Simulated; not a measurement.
The system is CuNiPd.

```xyz
3
Lattice="2.6592 0.0000 0.0000 -1.3296 2.3029 0.0000 0.0000 0.0000 6.3528" Properties=species:S:1:pos:R:3 pbc="T T T"
Pd    0.0000    1.5353    4.2246
Cu    0.0000    0.0000    0.0809
Ni    1.3296    0.7676    2.0473
```

The cell comes from a database or a generator and needn't be the stable form of this composition.

Base run:

* Program: an electronic-structure code
* Functional: PBEsol
* Potentials or basis: all-electron LAPW, scalar-relativistic
* Cutoff: 287 eV
* Density cutoff: 1148 eV
* Basis error allowed: 0.002 eV/atom
* k mesh: 11 × 11 × 4
* Occupations: fermi-dirac, width 0.05 eV
* Spin: collinear spin, ferromagnetic start
* Starting moments: [0.0, 0.6, 1.0] μB

Its results: pressure -9.5 GPa; net moment 0.65 μB per cell; site moments Pd +0.09; Cu +0.01; Ni +0.59 μB; largest force 0.195 eV/Å.

**Question.** The run is repeated on the same cell with these changes: functional from PBEsol to LDA. What comes out?

**Answer.** Pressure -15.4 GPa; net moment 0.61 μB per cell; site moments Pd +0.09; Cu +0.01; Ni +0.54 μB; largest force 0.151 eV/Å.

LDA binds more tightly than PBEsol, so the same cell stands under less pressure.

Not every run made on this cell is shown here.

Wall time of the runs with 3 atoms in the input: PBEsol band structure, 52 s; LDA band structure, 53 s. They ran on 4 threads of Arm Neoverse V1. Launch command: `dft run input.yaml --threads 4 --pin off --max-ram 12288MiB --backend cpu --events-out ev --progress --plain --runs-dir out`. Each time covers all that its run computed. The hosts were shared, and the program was a development build.
